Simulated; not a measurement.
# Al3Ni2: element swaps in one structure, part 4 of 4

What happens to the structure of Al3Ni2 under Ni → Cu; Ni → Pt? Each swap replaces an element on all its sites; cell and atoms are relaxed again.

DFT r2SCAN, scalar-relativistic, plane waves, PAW.

### Step 8. Full relaxation (Al3Pt2)

Input file input.yaml:

```yaml
crystal:
  lattice:
    - [4.2178652592, 0.0, 0.0]
    - [-2.1089326296, 3.6527784642, 0.0]
    - [0.0, 0.0, 5.1753043003]
  atoms:
    - { symbol: Al, position: [0.0, 0.0, 0.0] }
    - { symbol: Al, position: [0.3333333333, 0.6666666667, 0.6471203163] }
    - { symbol: Al, position: [0.6666666667, 0.3333333333, 0.3528796837] }
    - { symbol: Pt, position: [0.3333333333, 0.6666666667, 0.1660288024] }
    - { symbol: Pt, position: [0.6666666667, 0.3333333333, 0.8339711976] }
basis:
  ecutwfc: 500
kpoints:
  mp_grid: { grid: [12, 12, 8] }
hamiltonian:
  xc: r2scan
scf:
  occupations: { method: gaussian, width: 0.1 }
output:
  forces: true
  stress: true
  eigenvalues: true
relax:
  adjacent_minimum: "off"
  f_tol: 0.01
  max_steps: 60
  cell: { stress_tol: 0.1 }
```

The run is started by

```
$ dft run input.yaml --threads 1 --pin off --max-ram 2560MiB --backend cpu --events-out ev --progress --plain --runs-dir out
```

Standard output:

```text
Warning: RAYON_NUM_THREADS=1 ignored (pool sized by the plan → 1); use --threads N
Engine: dft, x86_64-unknown-linux-gnu
Pseudopotentials: kind: paw
Pseudopotential: Al, paw, valence charge 3, recommended cutoff 500 eV (meta_gga), Al.paw
Pseudopotential: Pt, paw, valence charge 18, recommended cutoff 500 eV (meta_gga), Pt.paw
Functional definition: r2SCAN
  parameter k0 = 0.174
  parameter k1 = 0.065
  parameter a1 = 4.9479
  exchange = r2scan_x(k0 = k0, k1 = k1, a1 = a1)
  correlation = r2scan_c
Crystal: 5 atoms, lattice volume = 79.736 Å³
Basis set: ecut = 500 eV, 2041 PW (Γ), exchange–correlation on 128×128×160 points (64 copies of the dense FFT grid, shifted against one another)
Bands: 28, of which v1, the nominal top of the filled ones, is band 23 counted from 1 (22 counted from 0)
Symmetry: 12 space group operations
Space group: P-3m1 (ITA 164), of the structure as read, at distance tolerance 4.3e-5 Å
k-points: 131 of 1152
Non-local potential: Al, projectors of the file, l = 0: 2, l = 1: 2, l = 2: 1
Non-local potential: Pt, projectors of the file, l = 0: 3, l = 1: 2, l = 2: 2, l = 3: 1
PAW form: soft (Blöchl's): semilocal exchange-correlation on the pseudo side does not see the compensation charge
PAW frozen core: Al, regenerated for the run's functional (the file was generated under x = pbe(κ = 0.804, μ = 0.2195149727645171), c = pbe(β = 0.06672455060314922))
PAW frozen core: Pt, regenerated for the run's functional (the file was generated under x = pbe(κ = 0.804, μ = 0.2195149727645171), c = pbe(β = 0.06672455060314922))
PAW one-centre angular grid: Al, 302 points (default); XC on 160 Gauss nodes
PAW one-centre angular grid: Pt, 590 points (default); XC on 160 Gauss nodes
Initial density: superposition of atomic densities (neutral atoms: chi_scale 0, normalization atom), corrected by the library's trained network
Initial wavefunctions: pseudopotential atomic-orbital guess
Functional: x = r2scan, c = r2scan; τ floored in thin density (d = 2e-4 eV/Å³)
SCF iter   1: F=—  HF=-26700.212369 eV  |F-HF|=—  |Δ(HF+E_count)|=         —  Δρ=1.38e-2  dr2=2.62e-1  dr2_τ=8.18e-2  ethr=1.77e-3  ⟨swp⟩=6.5  Hψ=17159  notcnv=0
preconditioner: auto → Kerker (q_TF=auto, 2.480 Å⁻¹)  [metal: Δε(μ)=0.054 eV  Ē_g=8.629 eV  σ=0.100 eV  W_gap=0.30  n_scr=22 (ndim 8)  ℏωp=22.4 eV  f_vac=0.004  D(μ)=0.99/eV (n_scr^D=2)]
SCF iter   2: F=—  HF=-26700.223259 eV  |F-HF|=—  |Δ(HF+E_count)|=   1.09e-2  Δρ=4.35e-3  dr2=2.50e-2  dr2_τ=6.97e-3  ethr=5.83e-4  ⟨swp⟩=2.6  Hψ=6759  notcnv=0  defer=129
SCF iter   3: F=—  HF=-26700.221993 eV  |F-HF|=—  |Δ(HF+E_count)|=   1.27e-3  Δρ=2.42e-3  dr2=5.55e-3  dr2_τ=1.15e-4  ethr=5.55e-5  ⟨swp⟩=2.3  Hψ=5312  notcnv=0  defer=129
SCF iter   4: F=—  HF=-26700.221125 eV  |F-HF|=—  |Δ(HF+E_count)|=   8.68e-4  Δρ=4.84e-4  dr2=3.18e-4  dr2_τ=2.14e-5  ethr=1.23e-5  ⟨swp⟩=2.3  Hψ=6189  notcnv=0  defer=129
SCF iter   5: F=—  HF=-26700.221120 eV  |F-HF|=—  |Δ(HF+E_count)|=   4.73e-6  Δρ=1.13e-4  dr2=1.71e-5  dr2_τ=3.70e-6  ethr=7.07e-7  ⟨swp⟩=2.0  Hψ=5220  notcnv=0  defer=129
SCF iter   6: F=—  HF=-26700.221130 eV  |F-HF|=—  |Δ(HF+E_count)|=   9.66e-6  Δρ=4.62e-5  dr2=4.16e-6  dr2_τ=3.44e-8  ethr=3.80e-8  ⟨swp⟩=2.2  Hψ=5318  notcnv=0  defer=129
SCF iter   7: F=—  HF=-26700.221130 eV  |F-HF|=—  |Δ(HF+E_count)|=   7.00e-8  Δρ=1.30e-5  dr2=2.38e-7  dr2_τ=1.32e-8  ethr=9.24e-9  ⟨swp⟩=2.0  Hψ=5324  notcnv=0  defer=129
SCF iter   8: F=-26700.221130 eV  HF=-26700.221130 eV  |F-HF|=1.45e-9  |Δ(HF+E_count)|=   1.83e-8  Δρ=2.25e-6  dr2=2.98e-9  dr2_τ=1.54e-10  ethr=2.22e-10  ⟨swp⟩=9.3  Hψ=15660  notcnv=0
SCF 1 converged in 8 iterations: F = -26700.221130 eV  dr2 = 2.98e-9
relax step   1: F+E_penalty+E_count = -26700.22112995 eV  Δ(F+E_penalty+E_count) = +0.000e0 eV  max|allowed force component| = 1.992e-2 eV/Å  Δτ_max = 0.0000 Å  P = -0.056 GPa  Ω = 79.736 Å³  (8 SCF iters, dr2 threshold 1.00e-7 eV, accepted)
Crystal: 5 atoms, lattice volume = 79.679 Å³
Initial density: handed on by an earlier stage of this run
Initial wavefunctions: those handed on with the density
iter 1 solved again at ethr=8.71e-8 eV; its pass at ethr=3.10e-3 eV (dr2=3.92e-5 eV) is discarded
SCF iter   1: F=—  HF=-26700.221175 eV  |F-HF|=—  |Δ(HF+E_count)|=         —  Δρ=2.10e-4  dr2=4.53e-5  dr2_τ=6.46e-4  ethr=8.71e-8  ⟨swp⟩=3.0  Hψ=20187  notcnv=0
preconditioner: auto → Kerker (q_TF=auto, 2.480 Å⁻¹)  [metal: Δε(μ)=0.030 eV  Ē_g=8.534 eV  σ=0.100 eV  W_gap=0.16  n_scr=22 (ndim 8)  ℏωp=22.4 eV  f_vac=0.004  D(μ)=1.04/eV (n_scr^D=2)]
SCF iter   2: F=—  HF=-26700.221533 eV  |F-HF|=—  |Δ(HF+E_count)|=   3.58e-4  Δρ=1.27e-4  dr2=1.57e-5  dr2_τ=7.46e-7  ethr=8.71e-8  ⟨swp⟩=2.0  Hψ=6341  notcnv=0
SCF iter   3: F=—  HF=-26700.221531 eV  |F-HF|=—  |Δ(HF+E_count)|=   1.64e-6  Δρ=4.45e-5  dr2=3.06e-6  dr2_τ=2.41e-7  ethr=3.49e-8  ⟨swp⟩=1.5  Hψ=3956  notcnv=0
SCF iter   4: F=-26700.221531 eV  HF=-26700.221531 eV  |F-HF|=9.25e-9  |Δ(HF+E_count)|=   5.50e-7  Δρ=1.33e-5  dr2=1.26e-7  dr2_τ=7.35e-9  ethr=1.05e-9  ⟨swp⟩=3.9  Hψ=15155  notcnv=0
SCF 2 converged in 4 iterations: F = -26700.221531 eV  dr2 = 1.26e-7
relax step   2: F+E_penalty+E_count = -26700.22153068 eV  Δ(F+E_penalty+E_count) = -4.007e-4 eV  max|allowed force component| = 8.806e-3 eV/Å  Δτ_max = 0.0004 Å  P = +0.035 GPa  Ω = 79.679 Å³  energy of the carried Pulay correction = +1.290e-5 eV  (4 SCF iters, dr2 threshold 4.70e-7 eV, accepted)
Initial wavefunctions: pseudopotential atomic-orbital guess (no wavefunctions were taken with the density)
iter 1 solved again at ethr=1.08e-7 eV; its pass at ethr=3.10e-3 eV (dr2=4.87e-5 eV) is discarded
SCF iter   1: F=—  HF=-26700.221508 eV  |F-HF|=—  |Δ(HF+E_count)|=         —  Δρ=1.55e-5  dr2=1.33e-7  dr2_τ=2.18e-8  ethr=1.08e-7  ⟨swp⟩=3.5  Hψ=27145  notcnv=0
preconditioner: auto → Kerker (q_TF=auto, 2.480 Å⁻¹)  [metal: Δε(μ)=0.029 eV  Ē_g=8.535 eV  σ=0.100 eV  W_gap=0.16  n_scr=22 (ndim 8)  ℏωp=22.4 eV  f_vac=0.004  D(μ)=1.04/eV (n_scr^D=2)]
SCF iter   2: F=—  HF=-26700.221516 eV  |F-HF|=—  |Δ(HF+E_count)|=   8.41e-6  Δρ=9.48e-6  dr2=6.51e-8  dr2_τ=4.84e-9  ethr=2.95e-10  ⟨swp⟩=2.1  Hψ=6332  notcnv=0
SCF iter   3: F=—  HF=-26700.221516 eV  |F-HF|=—  |Δ(HF+E_count)|=   1.99e-8  Δρ=1.73e-6  dr2=2.96e-9  dr2_τ=3.22e-10  ethr=1.45e-10  ⟨swp⟩=2.0  Hψ=5546  notcnv=0
SCF iter   4: F=—  HF=-26700.221516 eV  |F-HF|=—  |Δ(HF+E_count)|=   1.07e-9  Δρ=7.56e-7  dr2=4.83e-10  dr2_τ=1.33e-10  ethr=6.58e-12  ⟨swp⟩=2.0  Hψ=5555  notcnv=0
SCF iter   5: F=-26700.221516 eV  HF=-26700.221516 eV  |F-HF|=1.09e-11  |Δ(HF+E_count)|=  6.91e-11  Δρ=2.08e-7  dr2=4.10e-11  dr2_τ=9.32e-12  ethr=1.00e-12  ⟨swp⟩=5.8  Hψ=14371  notcnv=0
SCF 3 converged in 5 iterations: F = -26700.221516 eV  dr2 = 4.10e-11
relax step   3: F+E_penalty+E_count = -26700.22151641 eV  Δ(F+E_penalty+E_count) = +1.427e-5 eV  max|allowed force component| = 8.724e-3 eV/Å  Δτ_max = 0.0000 Å  P = +0.035 GPa  Ω = 79.679 Å³  stress off target by 4.81e-2 GPa  SCF on the basis re-selected at this cell (its energy is not comparable with the rows above)  (5 SCF iters)
basis re-selected at this cell: Δ(F+E_penalty+E_count) = +1.427e-5 eV, ΔP = -0.000 GPa vs the last step (what re-selecting the basis moved, of the pressure what is left beyond the Pulay correction that the steps carried, after the strain that the cell walked since its last selection, with what the two solves' SCF thresholds leave and, on support functions, any second-order correction that the steps lacked; it is no measure of the basis error at this ecutwfc). This SCF's stress stands 4.81e-2 GPa from its target on what of the cell is left free (relax.cell.stress_tol is 1.00e-1 GPa) and its largest allowed force component is 8.72e-3 eV/Å (relax.f_tol is 1.00e-2 eV/Å): within both
SCF converged after 5 iterations
Free energy (F): -26700.221516 eV
Harris-Foulkes:  -26700.221516 eV  (|F-HF|=1.09e-11)
Internal energy: -26700.216334 eV  (E = F + TS)
E sigma→0 (E₀):  -26700.218925 eV
Entropy (-TS):   -0.005183 eV (-1.037 meV/atom)
Fermi energy:    13.710319 eV
--- Per-component energies (eV) ---
  E_band       = -585.847648
  E_kinetic    = 1353.358844
  E_local      = -5258.689229  (includes V_loc(G=0)·N_el)
  E_nonlocal   = 426.377955
  E_hartree    = 2114.731293
  E_xc         = -616.266013
  E_vxc        = -779.149720  (∫ρ·V_xc dr)
  E_paw        = -20378.539254  (= ΣΔE_a)
  E_vpaw       = -606.007130  (= ΣTr[D̂ρ^β])
  E_aug_tail   = 0.000284  (compensation charges beyond the density's cutoff)
  E_vtau       = 48.798430  (kinetic-family band-sum trace: ∫τ·v_τ [+ j·A + Jᵃ·Aᵃ] dr)
  E_ewald      = -4340.546901
  E_core_change = -0.643313  (= ΣΔE_core)
  E_smearing   = -0.005183  (= −TS)
  E_closure    = 0.000000  (closes the sum)
  Σ components = -26700.221516   (vs F -26700.221516, Δ=0.00e0)
--- Forces (eV/Å), atoms counted from 1 ---
  atom   1  Al     0.00000000    -0.00000000     0.00000000
  atom   2  Al    -0.00000000    -0.00000000     0.00872359
  atom   3  Al    -0.00000000     0.00000000    -0.00872359
  atom   4  Pt     0.00000000     0.00000000     0.00713845
  atom   5  Pt    -0.00000000    -0.00000000    -0.00713845
  max |Σ_I F_I| component: 3.24e-17 eV/Å
--- Stress (GPa, compression-positive) ---
        0.027781      -0.000000       0.000000
       -0.000000       0.027781       0.000000
        0.000000       0.000000       0.048059
  P = ⅓ Tr σ = 0.0345 GPa (0.345 kbar)
--- Band table (eV; the first three rows and the last of 131) ---
  k-point 0: bands = ["-87.5290", "-87.5222", "-41.1994", "-41.1698", "-41.1698", "-41.1464", "-41.1177", "-41.1177", "2.1208", "6.2636", "7.5579", "7.5579", "7.6343", "8.2824", "8.2824", "9.4643", "9.4643", "10.7263", "10.7263", "10.8372", "11.5099", "15.2001", "15.2001", "17.3117", "17.9298", "17.9298", "18.3638", "19.7389"]
  k-point 1: bands = ["-87.5290", "-87.5222", "-41.1993", "-41.1697", "-41.1697", "-41.1467", "-41.1177", "-41.1177", "2.2131", "6.0968", "7.5262", "7.5262", "7.5323", "8.2670", "8.2670", "9.5307", "9.5307", "10.3766", "10.7302", "10.7302", "12.4289", "15.2803", "15.2803", "17.2000", "17.8617", "17.8617", "18.2688", "19.5976"]
  k-point 2: bands = ["-87.5290", "-87.5222", "-41.1989", "-41.1697", "-41.1697", "-41.1473", "-41.1178", "-41.1178", "2.4769", "5.5838", "7.4227", "7.4584", "7.4584", "8.2223", "8.2223", "9.7133", "9.7133", "10.0495", "10.7114", "10.7114", "13.9224", "15.5289", "15.5289", "16.9126", "17.6294", "17.6294", "18.0644", "19.3139"]
  k-point 130: bands = ["-87.5256", "-87.5256", "-41.1969", "-41.1969", "-41.1802", "-41.1212", "-41.1212", "-41.1102", "6.3606", "6.5901", "6.5901", "7.0709", "7.0709", "8.1011", "8.8197", "8.8863", "8.8863", "9.7590", "10.6182", "10.6182", "11.1309", "11.1309", "11.2094", "14.1054", "19.0469", "20.3327", "20.3327", "21.4453"]
--- Relaxed structure (2 steps of the walk, 2 accepted, 1 SCFs on fresh bases) ---
  F+E_penalty+E_count = -26700.22151641 eV   max|allowed force component| = 8.724e-3 eV/Å   (the final SCF, on the basis selected at the relaxed cell)
  cell:  # Å, volume = 79.6793 Å³
    - [4.2124656069900785, 0.0, 3.12583483957304e-19]
    - [-2.1062328034950393, 3.648102228221643, -1.56291741978652e-19]
    - [3.8353872144208586e-19, -4.940274950239559e-33, 5.184921432344626]
  atoms:
    - { symbol: Al, position: [9.731553621885432e-35, 5.795634610449096e-70, 2.094953474373779e-21] }
    - { symbol: Al, position: [0.33333333333333326, 0.6666666666666665, 0.6470465344137117] }
    - { symbol: Al, position: [0.6666666666666666, 0.33333333333333326, 0.3529534655862881] }
    - { symbol: Pt, position: [0.33333333333333326, 0.6666666666666665, 0.1659702581634426] }
    - { symbol: Pt, position: [0.6666666666666666, 0.33333333333333326, 0.8340297418365573] }
```

It took 1.9 min on 1 thread of Intel Xeon Platinum 8259CL at 2.50GHz (Skylake/Cascade Lake), shared host; peak memory 0.79 GiB.

The steps of the relaxation:

| step | E - E(step 1) (eV/cell) | largest force component (eV/Å) | pressure (GPa) | volume (Å³) |
| --- | --- | --- | --- | --- |
| 1 | 0.0000 | 0.0199 | -0.06 | 79.74 |
| 2 | -0.0004 | 0.0088 | 0.03 | 79.68 |
| 3 | -0.0004 | 0.0087 | 0.03 | 79.68 |

Step 1 is the start. Step 3 repeats the geometry before it on a plane-wave basis chosen anew for that cell, so its energy need not be comparable with the rows above.

|  | before | after | change |
| --- | --- | --- | --- |
| a (Å) | 4.218 | 4.212 | -0.1 % |
| b (Å) | 4.218 | 4.212 | -0.1 % |
| c (Å) | 5.175 | 5.185 | +0.2 % |
| volume (Å³/atom) | 15.95 | 15.94 | -0.1 % |
| shortest distance (Å) | 2.490 | 2.494 | +0.2 % |
| space group (0.01 Å) | P-3m1 | P-3m1 | same |

Forces and stress were held to the start's 12 operations: a distortion of lower symmetry was not tested.

### Step 9. Side by side

| swap | formula | volume (Å³/atom) | a (Å) | b (Å) | c (Å) | gap (eV) | space group | ΔH_f (eV/atom) |
| --- | --- | --- | --- | --- | --- | --- | --- | --- |
| none | Al3Ni2 | 13.52 | 4.007 | 4.007 | 4.862 | metal | P-3m1 (164) | -0.641 |
| Ni → Cu | Al3Cu2 | 14.54 | 4.102 | 4.102 | 4.989 | metal | P-3m1 (164) | -0.193 |
| Ni → Pt | Al3Pt2 | 15.94 | 4.212 | 4.212 | 5.185 | metal | P-3m1 (164) | -1.080 |

Lengths are those of the computed cell. ΔH_f is taken against the elements in their standard states, computed with the same functional; temperature and zero-point motion are left out.

### Step 10. Outcome

This closing draws on all 4 parts.

| quantity | value |
| --- | --- |
| Ni → Cu (Al3Cu2) | 14.54 Å³/atom, gap none (metal), ΔH_f -0.19 eV/atom |
| Ni → Pt (Al3Pt2) | 15.94 Å³/atom, gap none (metal), ΔH_f -1.08 eV/atom |

Per atom and against the relaxed parent, Al3Pt2 is the largest of the new crystals (+17.9 %) and Al3Cu2 the smallest (+7.6 %). All of them are metals at this level. Al3Pt2 has the lowest formation energy in this structure (-1.08 eV/atom). A negative value alone does not show stability: other structures and competing compounds were not computed. Spin-orbit coupling is left out for Pt. Spin polarisation is off in the runs that give these values; a magnetic solution could lie lower.
